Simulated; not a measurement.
# LaZnSbO: response properties, part 2 of 3

This session takes LaZnSbO and sets out to relax the cell, relax to small forces and stress and compute its response.

DFT PBE, scalar-relativistic, plane waves, PAW.

## Step 3: Full relaxation

input.yaml

```yaml
crystal:
  lattice:
    - [4.246295, 0.0, 0.0]
    - [0.0, 4.246295, 0.0]
    - [0.0, 0.0, 9.666095]
  atoms:
    - { symbol: La, position: [0.0, 0.5, 0.880692] }
    - { symbol: La, position: [0.5, 0.0, 0.119308] }
    - { symbol: Zn, position: [0.0, 0.0, 0.5] }
    - { symbol: Zn, position: [0.5, 0.5, 0.5] }
    - { symbol: Sb, position: [0.5, 0.0, 0.68015] }
    - { symbol: Sb, position: [0.0, 0.5, 0.31985] }
    - { symbol: O, position: [0.5, 0.5, 0.0] }
    - { symbol: O, position: [0.0, 0.0, 0.0] }
basis:
  ecutwfc: 420
kpoints:
  mp_grid: { grid: [4, 4, 2] }
hamiltonian:
  xc: pbe
scf:
  occupations: { method: gaussian, width: 0.1 }
output:
  forces: true
  stress: true
  eigenvalues: true
relax:
  adjacent_minimum: "off"
  f_tol: 0.005
  max_steps: 80
  cell: { stress_tol: 0.05 }
```

On the command line:

```bash
$ dft run input.yaml --threads 1 --pin off --max-ram 2560MiB --backend cpu --events-out ev --progress --plain --runs-dir out
```

Standard output:

```text
Warning: RAYON_NUM_THREADS=1 ignored (pool sized by the plan → 1); use --threads N
Engine: dft, aarch64-unknown-linux-gnu
Pseudopotentials: kind: paw
Pseudopotential: La, paw, valence charge 11, recommended cutoff 420 eV (normal), La.paw
Pseudopotential: Zn, paw, valence charge 12, recommended cutoff 420 eV (normal), Zn.paw
Pseudopotential: Sb, paw, valence charge 15, recommended cutoff 420 eV (normal), Sb.paw
Pseudopotential: O, paw, valence charge 6, recommended cutoff 420 eV (normal), O.paw
Functional definition: PBE
  parameter kappa = 0.804
  parameter beta = 0.06672455060314922
  exchange = pbe_x(kappa = kappa, mu = beta*pi^2/3)
  correlation = pbe_c(beta = beta)
Crystal: 8 atoms, lattice volume = 174.290 Å³
Basis set: ecut = 420 eV, 3385 PW (Γ), exchange–correlation on 60×60×144 points (8 copies of the dense FFT grid, shifted against one another)
Bands: 53, of which v1, the nominal top of the filled ones, is band 44 counted from 1 (43 counted from 0)
Symmetry: 16 space group operations
Space group: P4/nmm (ITA 129), of the structure as read, at distance tolerance 5.6e-5 Å
k-points: 12 of 32
Non-local potential: La, projectors of the file, l = 0: 3, l = 1: 2, l = 2: 2, l = 3: 3
Non-local potential: Zn, projectors of the file, l = 0: 2, l = 1: 2, l = 2: 3, l = 3: 1
Non-local potential: Sb, projectors of the file, l = 0: 2, l = 1: 2, l = 2: 2, l = 3: 2
Non-local potential: O, projectors of the file, l = 0: 2, l = 1: 2, l = 2: 1
PAW form: soft (Blöchl's): semilocal exchange-correlation on the pseudo side does not see the compensation charge
PAW one-centre angular grid: La, 590 points (default); XC on 64 Gauss nodes
PAW one-centre angular grid: Zn, 590 points (default); XC on 64 Gauss nodes
PAW one-centre angular grid: Sb, 590 points (default); XC on 64 Gauss nodes
PAW one-centre angular grid: O, 110 points (default); XC on 64 Gauss nodes
Initial density: superposition of atomic densities (neutral atoms: chi_scale 0, normalization atom), corrected by the library's trained network
Initial wavefunctions: pseudopotential atomic-orbital guess
Functional: x = pbe(κ = 0.804, μ = 0.2195149727645171), c = pbe(β = 0.06672455060314922)
SCF iter   1: F=—  HF=-33250.977070 eV  |F-HF|=—  |Δ(HF+E_count)|=         —  Δρ=2.37e-3  dr2=1.43e-2  ethr=1.77e-3  ⟨swp⟩=7.8  Hψ=2824  notcnv=0
preconditioner: auto → Resta (q_TF=auto, 2.435 Å⁻¹)  ε∞=5.8  [insulator: Δε(μ)=0.112 eV  Ē_g=10.242 eV  σ=0.100 eV  W_gap=0.55  n_scr=38 (ndim 8)  ℏωp=22.5 eV  f_vac=0.003  D(μ)=1.49/eV (n_scr^D=2)  ε∞_Penn≈5.8]
SCF iter   2: F=—  HF=-33250.976399 eV  |F-HF|=—  |Δ(HF+E_count)|=   6.71e-4  Δρ=1.28e-3  dr2=1.17e-3  ethr=1.63e-5  ⟨swp⟩=2.2  Hψ=1271  notcnv=0
preconditioner: auto → Kerker (q_TF=auto, 2.435 Å⁻¹)  [metal: Δε(μ)=0.083 eV  Ē_g=10.255 eV  σ=0.100 eV  W_gap=0.43  n_scr=38 (ndim 8)  ℏωp=22.5 eV  f_vac=0.003  D(μ)=1.63/eV (n_scr^D=4)]
SCF iter   3: F=—  HF=-33250.977363 eV  |F-HF|=—  |Δ(HF+E_count)|=   9.64e-4  Δρ=6.03e-4  dr2=3.52e-4  ethr=1.33e-6  ⟨swp⟩=2.0  Hψ=1084  notcnv=0
SCF iter   4: F=—  HF=-33250.977705 eV  |F-HF|=—  |Δ(HF+E_count)|=   3.42e-4  Δρ=2.68e-4  dr2=1.33e-4  ethr=4.00e-7  ⟨swp⟩=2.1  Hψ=913  notcnv=0
SCF iter   5: F=—  HF=-33250.977706 eV  |F-HF|=—  |Δ(HF+E_count)|=   7.87e-7  Δρ=9.95e-5  dr2=1.80e-5  ethr=1.51e-7  ⟨swp⟩=2.0  Hψ=910  notcnv=0
SCF iter   6: F=—  HF=-33250.977665 eV  |F-HF|=—  |Δ(HF+E_count)|=   4.12e-5  Δρ=4.91e-5  dr2=4.44e-6  ethr=2.04e-8  ⟨swp⟩=2.0  Hψ=1077  notcnv=0
SCF iter   7: F=—  HF=-33250.977666 eV  |F-HF|=—  |Δ(HF+E_count)|=   1.07e-6  Δρ=2.49e-5  dr2=1.07e-6  ethr=5.04e-9  ⟨swp⟩=2.0  Hψ=893  notcnv=0
SCF iter   8: F=—  HF=-33250.977666 eV  |F-HF|=—  |Δ(HF+E_count)|=   5.17e-7  Δρ=6.56e-6  dr2=1.42e-7  ethr=1.22e-9  ⟨swp⟩=2.0  Hψ=947  notcnv=0
SCF iter   9: F=-33250.977666 eV  HF=-33250.977666 eV  |F-HF|=2.91e-11  |Δ(HF+E_count)|=   6.65e-8  Δρ=2.17e-6  dr2=1.58e-8  ethr=1.14e-10  ⟨swp⟩=13.2  Hψ=3073  notcnv=0
SCF 1 converged in 9 iterations: F = -33250.977666 eV  dr2 = 1.58e-8
relax step   1: F+E_penalty+E_count = -33250.97766619 eV  Δ(F+E_penalty+E_count) = +0.000e0 eV  max|allowed force component| = 7.765e-2 eV/Å  Δτ_max = 0.0000 Å  P = +0.034 GPa  Ω = 174.290 Å³  (9 SCF iters, dr2 threshold 1.00e-7 eV, accepted)
Crystal: 8 atoms, lattice volume = 171.791 Å³
Basis set: ecut = 420 eV, 3367 PW (Γ), exchange–correlation on 60×60×144 points (8 copies of the dense FFT grid, shifted against one another)
Initial density: handed on by an earlier stage of this run
Initial wavefunctions: those handed on with the density
iter 1 solved again at ethr=1.63e-5 eV; its pass at ethr=3.10e-3 eV (dr2=1.44e-2 eV) is discarded
SCF iter   1: F=—  HF=-33250.975945 eV  |F-HF|=—  |Δ(HF+E_count)|=         —  Δρ=2.63e-3  dr2=1.46e-2  ethr=1.63e-5  ⟨swp⟩=2.0  Hψ=3581  notcnv=0
preconditioner: auto → Kerker (q_TF=auto, 2.440 Å⁻¹)  [metal: Δε(μ)=0.042 eV  Ē_g=10.255 eV  σ=0.100 eV  W_gap=0.22  n_scr=38 (ndim 8)  ℏωp=22.7 eV  f_vac=0.002  D(μ)=1.52/eV (n_scr^D=2)]
SCF iter   2: F=—  HF=-33250.973788 eV  |F-HF|=—  |Δ(HF+E_count)|=   2.16e-3  Δρ=1.27e-3  dr2=4.17e-3  ethr=1.63e-5  ⟨swp⟩=2.0  Hψ=816  notcnv=0
SCF iter   3: F=—  HF=-33250.973183 eV  |F-HF|=—  |Δ(HF+E_count)|=   6.05e-4  Δρ=6.74e-4  dr2=1.61e-3  ethr=4.73e-6  ⟨swp⟩=2.2  Hψ=893  notcnv=0
SCF iter   4: F=—  HF=-33250.972899 eV  |F-HF|=—  |Δ(HF+E_count)|=   2.85e-4  Δρ=2.44e-4  dr2=1.33e-4  ethr=1.83e-6  ⟨swp⟩=2.0  Hψ=1022  notcnv=0
SCF iter   5: F=—  HF=-33250.972823 eV  |F-HF|=—  |Δ(HF+E_count)|=   7.54e-5  Δρ=1.31e-4  dr2=8.01e-5  ethr=1.51e-7  ⟨swp⟩=2.0  Hψ=1065  notcnv=0
SCF iter   6: F=—  HF=-33250.972820 eV  |F-HF|=—  |Δ(HF+E_count)|=   2.79e-6  Δρ=4.98e-5  dr2=2.05e-5  ethr=9.11e-8  ⟨swp⟩=2.0  Hψ=679  notcnv=0
SCF iter   7: F=—  HF=-33250.972819 eV  |F-HF|=—  |Δ(HF+E_count)|=   1.35e-6  Δρ=1.56e-5  dr2=3.39e-6  ethr=2.33e-8  ⟨swp⟩=2.0  Hψ=845  notcnv=0
SCF iter   8: F=—  HF=-33250.972818 eV  |F-HF|=—  |Δ(HF+E_count)|=   5.67e-7  Δρ=6.86e-6  dr2=4.99e-7  ethr=3.85e-9  ⟨swp⟩=2.0  Hψ=747  notcnv=0
SCF iter   9: F=-33250.972818 eV  HF=-33250.972818 eV  |F-HF|=7.97e-9  |Δ(HF+E_count)|=   6.47e-8  Δρ=3.45e-6  dr2=4.29e-8  ethr=4.28e-10  ⟨swp⟩=9.9  Hψ=3089  notcnv=0
SCF 2 converged in 9 iterations: F = -33250.972818 eV  dr2 = 4.29e-8
relax step   2: F+E_penalty+E_count = -33250.97281831 eV  Δ(F+E_penalty+E_count) = +4.848e-3 eV  max|allowed force component| = 2.743e-1 eV/Å  Δτ_max = 0.0348 Å  P = +0.140 GPa  Ω = 171.791 Å³  energy of the carried Pulay correction = +2.612e-3 eV  (9 SCF iters, dr2 threshold 3.77e-7 eV, rejected (line search))
Crystal: 8 atoms, lattice volume = 173.985 Å³
Basis set: ecut = 420 eV, 3401 PW (Γ), exchange–correlation on 60×60×144 points (8 copies of the dense FFT grid, shifted against one another)
iter 1 solved again at ethr=1.52e-5 eV; its pass at ethr=3.10e-3 eV (dr2=1.34e-2 eV) is discarded
SCF iter   1: F=—  HF=-33250.982521 eV  |F-HF|=—  |Δ(HF+E_count)|=         —  Δρ=2.14e-3  dr2=1.35e-2  ethr=1.52e-5  ⟨swp⟩=2.8  Hψ=3711  notcnv=0
preconditioner: auto → Kerker (q_TF=auto, 2.435 Å⁻¹)  [metal: Δε(μ)=0.105 eV  Ē_g=10.284 eV  σ=0.100 eV  W_gap=0.44  n_scr=38 (ndim 8)  ℏωp=22.5 eV  f_vac=0.005  D(μ)=1.83/eV (n_scr^D=4)]
SCF iter   2: F=—  HF=-33250.980507 eV  |F-HF|=—  |Δ(HF+E_count)|=   2.01e-3  Δρ=1.14e-3  dr2=4.63e-3  ethr=1.52e-5  ⟨swp⟩=2.0  Hψ=723  notcnv=0
SCF iter   3: F=—  HF=-33250.979678 eV  |F-HF|=—  |Δ(HF+E_count)|=   8.29e-4  Δρ=6.29e-4  dr2=1.55e-3  ethr=5.26e-6  ⟨swp⟩=2.1  Hψ=853  notcnv=0
SCF iter   4: F=—  HF=-33250.979312 eV  |F-HF|=—  |Δ(HF+E_count)|=   3.66e-4  Δρ=1.88e-4  dr2=5.63e-5  ethr=1.76e-6  ⟨swp⟩=2.0  Hψ=998  notcnv=0
SCF iter   5: F=—  HF=-33250.979283 eV  |F-HF|=—  |Δ(HF+E_count)|=   2.92e-5  Δρ=1.43e-4  dr2=3.40e-5  ethr=6.40e-8  ⟨swp⟩=2.0  Hψ=1033  notcnv=0
SCF iter   6: F=—  HF=-33250.979276 eV  |F-HF|=—  |Δ(HF+E_count)|=   6.29e-6  Δρ=3.29e-5  dr2=2.00e-6  ethr=3.86e-8  ⟨swp⟩=2.1  Hψ=960  notcnv=0
SCF iter   7: F=—  HF=-33250.979276 eV  |F-HF|=—  |Δ(HF+E_count)|=   5.31e-8  Δρ=9.95e-6  dr2=1.77e-7  ethr=2.28e-9  ⟨swp⟩=2.0  Hψ=1113  notcnv=0
SCF iter   8: F=—  HF=-33250.979277 eV  |F-HF|=—  |Δ(HF+E_count)|=   2.36e-7  Δρ=3.71e-6  dr2=2.21e-8  ethr=2.01e-10  ⟨swp⟩=2.0  Hψ=1116  notcnv=0
SCF iter   9: F=—  HF=-33250.979277 eV  |F-HF|=—  |Δ(HF+E_count)|=   1.32e-8  Δρ=8.94e-7  dr2=1.60e-9  ethr=2.51e-11  ⟨swp⟩=2.0  Hψ=1082  notcnv=0
SCF iter  10: F=—  HF=-33250.979277 eV  |F-HF|=—  |Δ(HF+E_count)|=  5.02e-10  Δρ=4.83e-7  dr2=6.44e-10  ethr=1.82e-12  ⟨swp⟩=2.0  Hψ=1145  notcnv=0
SCF iter  11: F=—  HF=-33250.979277 eV  |F-HF|=—  |Δ(HF+E_count)|=  1.02e-10  Δρ=2.41e-7  dr2=1.79e-10  ethr=1.00e-12  ⟨swp⟩=2.1  Hψ=1051  notcnv=0
SCF iter  12: F=—  HF=-33250.979277 eV  |F-HF|=—  |Δ(HF+E_count)|=  1.46e-11  Δρ=2.19e-7  dr2=1.40e-10  ethr=1.00e-12  ⟨swp⟩=8.3  Hψ=2795  notcnv=0
SCF iter  13: F=-33250.979277 eV  HF=-33250.979277 eV  |F-HF|=2.18e-11  |Δ(HF+E_count)|=  1.46e-11  Δρ=7.20e-8  dr2=3.73e-11  ethr=1.00e-12  ⟨swp⟩=3.1  Hψ=2168  notcnv=0
SCF 3 converged in 13 iterations: F = -33250.979277 eV  dr2 = 3.73e-11
relax step   3: F+E_penalty+E_count = -33250.97927664 eV  Δ(F+E_penalty+E_count) = -1.610e-3 eV  max|allowed force component| = 1.141e-1 eV/Å  Δτ_max = 0.0116 Å  P = -0.019 GPa  Ω = 173.985 Å³  energy of the carried Pulay correction = +3.167e-4 eV  (13 SCF iters, accepted)
[... 12 lines left out ...]
relax step   4: F+E_penalty+E_count = -33250.98154110 eV  Δ(F+E_penalty+E_count) = -2.264e-3 eV  max|allowed force component| = 4.060e-3 eV/Å  Δτ_max = 0.0165 Å  P = +0.073 GPa  Ω = 173.482 Å³  energy of the carried Pulay correction = +8.400e-4 eV  (7 SCF iters, dr2 threshold 8.00e-7 eV, accepted)
[... 12 lines left out ...]
relax step   5: F+E_penalty+E_count = -33250.98132821 eV  Δ(F+E_penalty+E_count) = +2.129e-4 eV  max|allowed force component| = 1.397e-3 eV/Å  Δτ_max = 0.0014 Å  P = -0.014 GPa  Ω = 173.740 Å³  energy of the carried Pulay correction = +5.712e-4 eV  (8 SCF iters, dr2 threshold 1.54e-8 eV, accepted)
Initial wavefunctions: pseudopotential atomic-orbital guess (no wavefunctions were taken with the density)
iter 1 solved again at ethr=9.41e-7 eV; its pass at ethr=3.10e-3 eV (dr2=8.28e-4 eV) is discarded
SCF iter   1: F=—  HF=-33250.980886 eV  |F-HF|=—  |Δ(HF+E_count)|=         —  Δρ=9.91e-5  dr2=5.16e-7  ethr=9.41e-7  ⟨swp⟩=4.1  Hψ=4731  notcnv=0
eigensolver tolerance schedule: the retry pair's looser diagonalisation over-reported the residual by 1604.03 of it (diagonalisation noise at 0.95 of the residual, at the tolerance the schedule requests for it); recorded, not acted on — ethr = c·dr2/N_el stays at c = 1.0e-1
preconditioner: auto → Kerker (q_TF=auto, 2.436 Å⁻¹)  [metal: Δε(μ)=0.038 eV  Ē_g=10.256 eV  σ=0.100 eV  W_gap=0.21  n_scr=38 (ndim 8)  ℏωp=22.5 eV  f_vac=0.004  D(μ)=1.71/eV (n_scr^D=4)]
SCF iter   2: F=—  HF=-33250.980978 eV  |F-HF|=—  |Δ(HF+E_count)|=   9.17e-5  Δρ=5.06e-5  dr2=1.55e-7  ethr=5.86e-10  ⟨swp⟩=2.9  Hψ=1365  notcnv=0
SCF iter   3: F=—  HF=-33250.981027 eV  |F-HF|=—  |Δ(HF+E_count)|=   4.93e-5  Δρ=5.81e-6  dr2=2.30e-8  ethr=1.77e-10  ⟨swp⟩=2.0  Hψ=1020  notcnv=0
SCF iter   4: F=—  HF=-33250.981027 eV  |F-HF|=—  |Δ(HF+E_count)|=   1.63e-7  Δρ=8.60e-7  dr2=8.71e-10  ethr=2.61e-11  ⟨swp⟩=2.0  Hψ=1024  notcnv=0
SCF iter   5: F=—  HF=-33250.981027 eV  |F-HF|=—  |Δ(HF+E_count)|=   3.70e-9  Δρ=3.67e-7  dr2=2.59e-10  ethr=1.00e-12  ⟨swp⟩=2.1  Hψ=1045  notcnv=0
SCF iter   6: F=-33250.981027 eV  HF=-33250.981027 eV  |F-HF|=2.18e-11  |Δ(HF+E_count)|=  6.77e-10  Δρ=1.17e-7  dr2=5.27e-11  ethr=1.00e-12  ⟨swp⟩=6.4  Hψ=2538  notcnv=0
SCF 6 converged in 6 iterations: F = -33250.981027 eV  dr2 = 5.27e-11
relax step   6: F+E_penalty+E_count = -33250.98102726 eV  Δ(F+E_penalty+E_count) = +3.009e-4 eV  max|allowed force component| = 1.400e-3 eV/Å  Δτ_max = 0.0000 Å  P = -0.018 GPa  Ω = 173.740 Å³  stress off target by 2.49e-2 GPa  SCF on the basis re-selected at this cell (its energy is not comparable with the rows above)  (6 SCF iters)
basis re-selected at this cell: Δ(F+E_penalty+E_count) = +3.009e-4 eV, ΔP = -0.004 GPa vs the last step (what re-selecting the basis moved, of the pressure what is left beyond the Pulay correction that the steps carried, after the strain that the cell walked since its last selection, with what the two solves' SCF thresholds leave and, on support functions, any second-order correction that the steps lacked; it is no measure of the basis error at this ecutwfc). This SCF's stress stands 2.49e-2 GPa from its target on what of the cell is left free (relax.cell.stress_tol is 5.00e-2 GPa) and its largest allowed force component is 1.40e-3 eV/Å (relax.f_tol is 5.00e-3 eV/Å): within both
SCF converged after 6 iterations
Free energy (F): -33250.981027 eV
Harris-Foulkes:  -33250.981027 eV  (|F-HF|=2.18e-11)
Internal energy: -33250.972498 eV  (E = F + TS)
E sigma→0 (E₀):  -33250.976762 eV
Entropy (-TS):   -0.008530 eV (-1.066 meV/atom)
Fermi energy:    10.789876 eV
--- Per-component energies (eV) ---
  E_band       = -291.487639
  E_kinetic    = 1411.524296
  E_local      = -8440.587414  (includes V_loc(G=0)·N_el)
  E_nonlocal   = 2241.426189
  E_hartree    = 3632.106524
  E_xc         = -979.164230
  E_vxc        = -782.145301  (∫ρ·V_xc dr)
  E_paw        = -23958.206859  (= ΣΔE_a)
  E_vpaw       = -1985.922549  (= ΣTr[D̂ρ^β])
  E_aug_tail   = 0.004096  (compensation charges beyond the density's cutoff)
  E_ewald      = -7158.075100
  E_smearing   = -0.008530  (= −TS)
  E_closure    = 0.000000  (closes the sum)
  Σ components = -33250.981027   (vs F -33250.981027, Δ=0.00e0)
--- Forces (eV/Å), atoms counted from 1 ---
  atom   1  La    -0.00000000    -0.00000000     0.00043032
  atom   2  La     0.00000000     0.00000000    -0.00043032
  atom   3  Zn    -0.00000000    -0.00000000    -0.00000000
  atom   4  Zn     0.00000000     0.00000000     0.00000000
  atom   5  Sb     0.00000000     0.00000000    -0.00139972
  atom   6  Sb    -0.00000000    -0.00000000     0.00139972
  atom   7  O      0.00000000     0.00000000     0.00000000
  atom   8  O     -0.00000000    -0.00000000    -0.00000000
  max |Σ_I F_I| component: 1.39e-17 eV/Å
--- Stress (GPa, compression-positive) ---
       -0.014526       0.000000      -0.000000
        0.000000      -0.014526       0.000000
       -0.000000       0.000000      -0.024906
  P = ⅓ Tr σ = -0.0180 GPa (-0.180 kbar)
--- Band table (eV; the first three rows and the last of 12) ---
  k-point 0: bands = ["-21.9686", "-21.7844", "-17.7317", "-17.7317", "-17.7302", "-17.7302", "-17.7213", "-17.7213", "-17.7156", "-17.7146", "-17.7063", "-17.7056", "-8.6149", "-7.5800", "-5.8532", "-5.8532", "-5.5125", "-5.3846", "-5.3846", "-4.4574", "-0.0228", "1.1097", "3.0023", "3.0981", "3.1314", "3.1314", "3.2013", "3.4044", "3.4044", "3.4531", "3.5204", "3.6933", "5.7186", "6.0884", "6.2085", "6.2693", "6.2693", "7.2040", "7.2040", "8.8412", "8.8412", "10.0822", "10.7078", "10.7837", "10.7837", "12.0179", "12.4103", "12.6222", "12.6472", "12.7236", "12.9126", "12.9126", "12.9580"]
  k-point 1: bands = ["-21.9686", "-21.7844", "-17.7317", "-17.7317", "-17.7302", "-17.7302", "-17.7213", "-17.7212", "-17.7156", "-17.7146", "-17.7063", "-17.7056", "-8.6147", "-7.5800", "-5.8532", "-5.8532", "-5.5159", "-5.3846", "-5.3846", "-4.4524", "-0.0294", "1.1275", "3.0023", "3.0918", "3.1312", "3.1312", "3.2198", "3.4044", "3.4044", "3.4527", "3.5204", "3.6933", "5.1250", "6.0892", "6.2792", "6.2792", "7.1704", "7.1704", "7.2909", "8.9252", "8.9252", "9.1888", "10.6561", "10.6561", "10.8216", "11.9889", "12.1122", "12.6222", "12.8260", "12.9196", "12.9342", "12.9342", "12.9952"]
  k-point 2: bands = ["-21.9279", "-21.7970", "-17.7321", "-17.7314", "-17.7310", "-17.7303", "-17.7206", "-17.7206", "-17.7131", "-17.7124", "-17.7069", "-17.7064", "-8.7309", "-8.2020", "-5.7708", "-5.5433", "-5.5360", "-5.4376", "-5.1238", "-4.2520", "0.3104", "1.1930", "3.0704", "3.1635", "3.1799", "3.1808", "3.2180", "3.3644", "3.4179", "3.4675", "3.5449", "3.5585", "5.9422", "5.9737", "6.3095", "6.3682", "6.3953", "6.8013", "6.8940", "7.5152", "9.0085", "9.2249", "9.6089", "10.6761", "11.7335", "12.3603", "12.6227", "12.7911", "12.8010", "12.8293", "12.8397", "12.8505", "12.8912"]
  k-point 11: bands = ["-21.8191", "-21.8191", "-17.7340", "-17.7340", "-17.7311", "-17.7311", "-17.7182", "-17.7182", "-17.7083", "-17.7083", "-17.7063", "-17.7063", "-9.1071", "-9.1071", "-5.7726", "-5.7726", "-5.5851", "-5.5851", "-3.7579", "-3.7579", "1.4287", "1.4287", "3.0541", "3.0541", "3.3338", "3.3338", "3.3664", "3.3664", "3.4509", "3.4509", "3.6240", "3.6240", "5.8893", "5.8893", "5.9485", "5.9485", "6.9202", "6.9202", "7.4657", "7.4657", "7.6967", "7.6967", "8.1929", "8.1929", "11.7114", "11.7114", "12.2453", "12.2453", "12.7831", "12.7831", "12.9321", "12.9321", "12.9589"]
--- Relaxed structure (5 steps of the walk, 4 accepted, 1 SCFs on fresh bases) ---
  F+E_penalty+E_count = -33250.98102726 eV   max|allowed force component| = 1.400e-3 eV/Å   (the final SCF, on the basis selected at the relaxed cell)
  cell:  # Å, volume = 173.7402 Å³
    - [4.259034377330962, 1.8300805260524336e-34, -1.4640641413552044e-33]
    - [1.8300805260524336e-34, 4.259034377330962, -7.3203221042097345e-34]
    - [-3.33273698966002e-33, -1.6663686552604376e-33, 9.57806849590534]
  atoms:
    - { symbol: La, position: [2.4479592235896672e-33, 0.5, 0.879981097702022] }
    - { symbol: La, position: [0.5, -2.2146258812871493e-38, 0.12001890229797807] }
    - { symbol: Zn, position: [-2.7027295229581812e-33, -2.2146258812860802e-38, 0.5] }
    - { symbol: Zn, position: [0.5, 0.5, 0.5] }
    - { symbol: Sb, position: [0.5, -2.2146258812860802e-38, 0.680568189296041] }
    - { symbol: Sb, position: [-2.543985174677103e-33, 0.5, 0.31943181070395915] }
    - { symbol: O, position: [0.5, 0.5, -2.2433095732775296e-20] }
    - { symbol: O, position: [2.5074879103921564e-33, -1.9931632931580284e-37, -2.2433095732775275e-20] }
```

It took 2.2 min on 1 thread of Arm Neoverse N1, shared host; peak memory 0.54 GiB.

Relaxation path:

| step | energy from step 1 (eV/cell) | largest force component (eV/Å) | pressure (GPa) | volume (Å³) |
| --- | --- | --- | --- | --- |
| 1 | 0.0000 | 0.0777 | 0.03 | 174.29 |
| 2 | 0.0048 | 0.2743 | 0.14 | 171.79 |
| 3 | -0.0016 | 0.1141 | -0.02 | 173.98 |
| 4 | -0.0039 | 0.0041 | 0.07 | 173.48 |
| 5 | -0.0037 | 0.0014 | -0.01 | 173.74 |
| 6 | -0.0034 | 0.0014 | -0.02 | 173.74 |

Step 1 is the start. Step 6 repeats the geometry before it on a plane-wave basis chosen anew for that cell, so its energy need not be comparable with the rows above. Step 2 was tried and not accepted.

|  | before | after | change |
| --- | --- | --- | --- |
| a (Å) | 4.246 | 4.259 | +0.3 % |
| b (Å) | 4.246 | 4.259 | +0.3 % |
| c (Å) | 9.666 | 9.578 | -0.9 % |
| volume (Å³/atom) | 21.79 | 21.72 | -0.3 % |
| shortest distance (Å) | 2.416 | 2.420 | +0.2 % |
| space group (0.01 Å) | P4/nmm | P4/nmm | same |

Forces and stress were held to the start's 16 operations: a distortion of lower symmetry was not tested.

[end of part 2 of 3]
